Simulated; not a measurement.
# TiAl: scans of the energy surface

Aim: for TiAl, get the zone-centre phonons and trace the energy along mode 1.

Program: an electronic-structure code. Level of theory: DFT r2SCAN, scalar-relativistic, plane waves, PAW. These are calculated values, not measurements.

3 further runs of the same task are left out: 3 set aside as unsound or not needed.

## (1) The system as given

Symmetry: Pm-3m, No. 221, cubic system. The conventional cell has a = 3.171 Å, b = 3.171 Å, c = 3.171 Å, α = 90.00°, β = 90.00°, γ = 90.00°. Around Ti (site symmetry m-3m) lie 8 Al at 2.75 Å. Around Al (site symmetry m-3m) lie 8 Ti at 2.75 Å.

Structure file:

```
Ti Al
1.0
    -3.17135    0.00000    0.00000
     0.00000    3.17135    3.17135
     0.00000    3.17135   -3.17135
Ti Al
2 2
Cartesian
  -3.1713 3.1713 0.0000
  -3.1713 0.0000 0.0000
  -1.5857 1.5857 1.5857
  -1.5857 1.5857 -1.5857
```

It goes back to an entry of the Materials Project, which need not be the stable form.

It is built from the cell relaxed beforehand with the same method (15.95 Å³/atom).

## (2) The undisturbed cell

Contents of input.yaml:

```yaml
crystal:
  lattice:
    - [-3.1713456453, 0.0, 0.0]
    - [0.0, 3.1713456453, 3.1713456453]
    - [0.0, 3.1713456453, -3.1713456453]
  atoms:
    - { symbol: Ti, position: [1.0, 0.5, 0.5] }
    - { symbol: Ti, position: [1.0, 0.0, 0.0] }
    - { symbol: Al, position: [0.5, 0.5, 0.0] }
    - { symbol: Al, position: [0.5, 0.0, 0.5] }
basis:
  ecutwfc: 500
kpoints:
  mp_grid: { grid: [20, 14, 14] }
hamiltonian:
  xc: r2scan
scf:
  occupations: { method: gaussian, width: 0.15 }
output:
  forces: true
  stress: true
  eigenvalues: true
  write_density: true
  write_potential: true
  elf: true
  volumetric_format: npy
```

The run is started by

```sh
$ dft run input.yaml --threads 2 --pin off --max-ram 5120MiB --backend cpu --events-out ev --progress --plain --runs-dir out
```

The program printed, shortened:

```text
Warning: RAYON_NUM_THREADS=2 ignored (pool sized by the plan → 2); use --threads N
[...]
Pseudopotentials: kind: paw
Pseudopotential: Ti, paw, valence charge 12, recommended cutoff 500 eV (meta_gga), Ti.paw
Pseudopotential: Al, paw, valence charge 3, recommended cutoff 500 eV (meta_gga), Al.paw
Functional definition: r2SCAN
[...]
Crystal: 4 atoms, lattice volume = 63.791 Å³
Basis set: ecut = 500 eV, 1583 PW (Γ), exchange–correlation on 96×144×144 points (64 copies of the dense FFT grid, shifted against one another)
Bands: 19, of which v1, the nominal top of the filled ones, is band 15 counted from 1 (14 counted from 0)
Symmetry: 32 space group operations
Space group: Pm-3m (ITA 221), of the structure as read, at distance tolerance 4.0e-5 Å
k-points: 396 of 3920
[...]
SCF iter   1: F=—  HF=-6090.763403 eV  |F-HF|=—  |Δ(HF+E_count)|=         —  Δρ=9.05e-3  dr2=2.96e-2  dr2_τ=3.58e-2  ethr=1.77e-3  ⟨swp⟩=5.3  Hψ=35650  notcnv=0
[...]
SCF iter   6: F=-6090.834926 eV  HF=-6090.834926 eV  |F-HF|=6.97e-9  |Δ(HF+E_count)|=   2.97e-7  Δρ=9.59e-6  dr2=4.20e-8  dr2_τ=2.78e-9  ethr=3.33e-10  ⟨swp⟩=8.5  Hψ=48224  notcnv=0
[...]
SCF converged after 6 iterations
Free energy (F): -6090.834926 eV
[...]
E sigma→0 (E₀):  -6090.813096 eV
Entropy (-TS):   -0.043660 eV (-10.915 meV/atom)
Fermi energy:    11.607432 eV
[...]
--- Forces (eV/Å), atoms counted from 1 ---
  atom   1  Ti    -0.00000000    -0.00000000    -0.00000000
  atom   2  Ti     0.00000000     0.00000000     0.00000000
  atom   3  Al     0.00000000     0.00000000     0.00000000
  atom   4  Al     0.00000000     0.00000000     0.00000000
[...]
--- Stress (GPa, compression-positive) ---
        0.059268       0.000000       0.000000
       -0.000000       0.055326       0.000000
       -0.000000       0.000000       0.055326
  P = ⅓ Tr σ = 0.0566 GPa (0.566 kbar)
--- Band table (eV; the first three rows and the last of 396) ---
  k-point 0: bands = ["-47.6870", "-47.6547", "-22.9895", "-22.9895", "-22.8281", "-22.8281", "-22.8276", "-22.7950", "1.6867", "6.3534", "9.1894", "9.1894", "9.9614", "9.9617", "9.9619", "12.4788", "12.4788", "13.6584", "13.6589"]
[...]
```

Wall time 96 s (2 threads of Intel Xeon at 2.50GHz (Skylake/Cascade Lake), shared host); peak memory 0.86 GiB.

Density in a lattice plane of the grid's cell (edges 3.17 and 4.48 Å, at 0.000 of the third edge), which holds Ti and Al.

Ten even steps from '0' (0.06 e/Å³) to '9' (10.18 e/Å³):
```
9862000000000268
6531000000000135
2210000000000012
0000000000000000
0000000000000000
0000000000000000
0000000000000000
0000000000000000
0000000000000000
0000000000000000
0000000000000000
0000000000000000
0000000000000000
0000000000000000
0000000000000000
0000000000000000
2210000000000012
6531000000000135
9862000000000268
9973100000001379
```
Columns run along the first of these edges and rows up along the second, over one cell in 16 and 20 even steps from the bottom left corner. Atoms in the plane (fractional): Ti at (0.00, 0.00), Al at (0.50, 0.50).

ELF in the same plane.

Ten even steps from ' ' (0.00) to '@' (0.72):
```
..--##@@**::--++**++--::**@@##--
####%%**--..--++**++--..--**%%##
##**++::....==**##**==....::++**
--::......--++##%%##++--......::
......::--++##%%%%%%##++--::....
----==++****##########****++==--
**########**==--::--==**########
%%%%@@%%##==..      ..==##%%@@%%
@@@@@@@@**::    ..    ::**@@@@@@
@@@@@@@@**..  ..::..  ..**@@@@@@
@@@@@@@@**::    ..    ::**@@@@@@
%%%%@@%%##==..      ..==##%%@@%%
**########**==--::--==**########
----==++****##########****++==--
......::--++##%%%%%%##++--::....
--::......--++##%%##++--......::
##**++::....==**##**==....::++**
####%%**--..--++**++--..--**%%##
..--##@@**::--++**++--::**@@##--
  ..##@@##----++**++----##@@##..
```
Columns run along the first of these edges and rows up along the second, over one cell in 16 and 20 even steps from the bottom left corner. Atoms in the plane (fractional): Ti at (0.00, 0.00), Al at (0.50, 0.50).

Both are smooth fields of the valence electrons: close to the nuclei they are not physical.

Maxima of ELF outside the ion cores: 0.72 on the Al–Al line, 1.2 Å from Al.

The cell is repeated 2 times, 4 atoms in all. The reference gives a free energy of -6090.8349 eV, pressure 0.06 GPa, largest force 0.000 eV/Å and gap on the mesh none (metal).

## (3) Normal modes

Changes to input.yaml since step 2:

```diff
@@ -19,8 +19,8 @@
 output:
-  forces: true
-  stress: true
   eigenvalues: true
-  write_density: true
-  write_potential: true
-  elf: true
-  volumetric_format: npy
+phonons:
+  method: fd
+  supercell: [1, 1, 1]
+  amplitude: 0.02
+  eigenvectors: true
+  dielectric: false
```

The run is started by

```sh
$ dft run input.yaml --threads 2 --pin off --max-ram 5120MiB --backend cpu --events-out ev --progress --plain --runs-dir out
```

The program printed, shortened:

```text
Warning: RAYON_NUM_THREADS=2 ignored (pool sized by the plan → 2); use --threads N
[...]
[... 4 set-up lines as earlier in the session ...]
[...]
Crystal: 4 atoms, lattice volume = 63.791 Å³
Basis set: ecut = 500 eV, 1583 PW (Γ), exchange–correlation on 120×180×180 points (125 copies of the dense FFT grid, shifted against one another)
Bands: 19, of which v1, the nominal top of the filled ones, is band 15 counted from 1 (14 counted from 0)
[... 1 set-up line as earlier in the session ...]
k-points: 396 of 3920
[...]
SCF iter   1: F=—  HF=-6090.763401 eV  |F-HF|=—  |Δ(HF+E_count)|=         —  Δρ=9.05e-3  dr2=2.96e-2  dr2_τ=3.58e-2  ethr=1.77e-3  ⟨swp⟩=5.3  Hψ=35650  notcnv=0
[...]
--- Band table (eV; the first three rows and the last of 396) ---
  k-point 0: bands = ["-47.6870", "-47.6546", "-22.9895", "-22.9895", "-22.8281", "-22.8281", "-22.8276", "-22.7950", "1.6866", "6.3534", "9.1894", "9.1894", "9.9614", "9.9618", "9.9620", "12.4788", "12.4788", "13.6584", "13.6589"]
[...]
--- Phonons: 4 displaced members + reference (amplitude 0.02 Å, Σ member SCF iterations 33) ---
  symmetry images taken by strict's conditions (phonons.symmetry_images: auto; settled by no image being taken that strict refuses)
  ASR residual: 7.224e-4 → 0.000e0 eV/Å²; symmetrization residual: 3.452e-4 eV/Å²
  largest component of a force at the reference: 1.1e-29 eV/Å
  ASR residual per site (eV/Å²): 7.22e-4 7.22e-4 3.80e-4 3.80e-4
  Γ frequencies (cm⁻¹): -104.48 -104.48 0.00 0.00 0.00 223.11 292.57 329.83 329.83 329.90 348.65 348.65
  density of states and harmonic sums: on the 19×14×14 q-mesh, interpolated from the force constants of a 1×1×1 supercell (no non-analytic term)
  largest difference from the sums on the solved wave vectors: F 6.96e-1 eV, S 1.10e-3 and C_V 4.10e-4 eV/K
[...]
```

Run time: 11 min. Hardware: 2 threads of Intel Xeon at 2.50GHz (Skylake/Cascade Lake), shared host; peak memory 1.4 GiB.

The modes, lowest first (cm⁻¹, without the LO–TO term): 1: 104i, 2: 104i, 3: 0, 4: 0, 5: 0, 6: 223, 7: 293, 8: 330, 9: 330, 10: 330, 11: 349, 12: 349. The cell doubles the primitive one, so its zone centre also holds the primitive cell's point q = (0, 1/2, 1/2). Three modes near zero are the rigid translations.

## (4) Setting up a frozen normal mode

Mode 1 of the phonon run on this cell, counted from the lowest, is frozen in: each atom moves by x times its row below, so x is the largest displacement.

```
atom     ux      uy      uz
 Ti1  0.000   0.666   0.666
 Ti2  0.000  -0.666  -0.666
 Al3  0.000  -0.707  -0.707
 Al4  0.000   0.707   0.707
```

## (5) Point x = -0.260 Å

Contents of input.yaml:

```yaml
crystal:
  lattice:
    - [-3.1713456453, 0.0, 0.0]
    - [0.0, 3.1713456453, 3.1713456453]
    - [0.0, 3.1713456453, -3.1713456453]
  atoms:
    - { symbol: Ti, position: [1.0, 0.4454068589, 0.5] }
    - { symbol: Ti, position: [1.0, 0.0545931411, 0.0] }
    - { symbol: Al, position: [0.5, 0.5579715312, 0.0] }
    - { symbol: Al, position: [0.5, -0.0579715312, 0.5] }
basis:
  ecutwfc: 500
kpoints:
  mp_grid: { grid: [20, 14, 14] }
hamiltonian:
  xc: r2scan
scf:
  occupations: { method: gaussian, width: 0.15 }
output:
  forces: true
  stress: true
  eigenvalues: true
```

The run is started by

```sh
$ dft run input.yaml --threads 2 --pin off --max-ram 5120MiB --backend cpu --events-out ev --progress --plain --runs-dir out
```

The program printed, shortened:

```text
Warning: RAYON_NUM_THREADS=2 ignored (pool sized by the plan → 2); use --threads N
[...]
[... 4 set-up lines as earlier in the session ...]
[...]
Crystal: 4 atoms, lattice volume = 63.791 Å³
Basis set: ecut = 500 eV, 1583 PW (Γ), exchange–correlation on 96×144×144 points (64 copies of the dense FFT grid, shifted against one another)
Bands: 19, of which v1, the nominal top of the filled ones, is band 15 counted from 1 (14 counted from 0)
Symmetry: 8 space group operations
Space group: Pmma (ITA 51), of the structure as read, at distance tolerance 4.0e-5 Å
k-points: 704 of 3920
[...]
SCF converged after 7 iterations
Free energy (F): -6090.884705 eV
[...]
E sigma→0 (E₀):  -6090.854844 eV
Entropy (-TS):   -0.059722 eV (-14.930 meV/atom)
Fermi energy:    11.370758 eV
[...]
--- Forces (eV/Å), atoms counted from 1 ---
  atom   1  Ti     0.00000000     0.17950944     0.17950944
  atom   2  Ti     0.00000000    -0.17950944    -0.17950944
  atom   3  Al     0.00000000     0.06544202     0.06544202
  atom   4  Al     0.00000000    -0.06544202    -0.06544202
[...]
--- Stress (GPa, compression-positive) ---
       -4.811744      -0.000000       0.000000
       -0.000000       4.174837       3.387043
        0.000000       3.387043       4.174837
  P = ⅓ Tr σ = 1.1793 GPa (11.793 kbar)
--- Band table (eV; the first three rows and the last of 704) ---
  k-point 0: bands = ["-47.7277", "-47.6669", "-23.0775", "-23.0321", "-22.8641", "-22.8533", "-22.8116", "-22.7860", "1.6431", "6.4717", "8.9027", "9.1333", "10.0155", "10.0679", "10.3381", "12.4345", "12.4629", "13.4305", "13.5409"]
[...]
```

Wall time 1.8 min (2 threads of Intel Xeon at 2.50GHz (Skylake/Cascade Lake), shared host); peak memory 1.2 GiB.

(Part 1 of 2 ends here.)
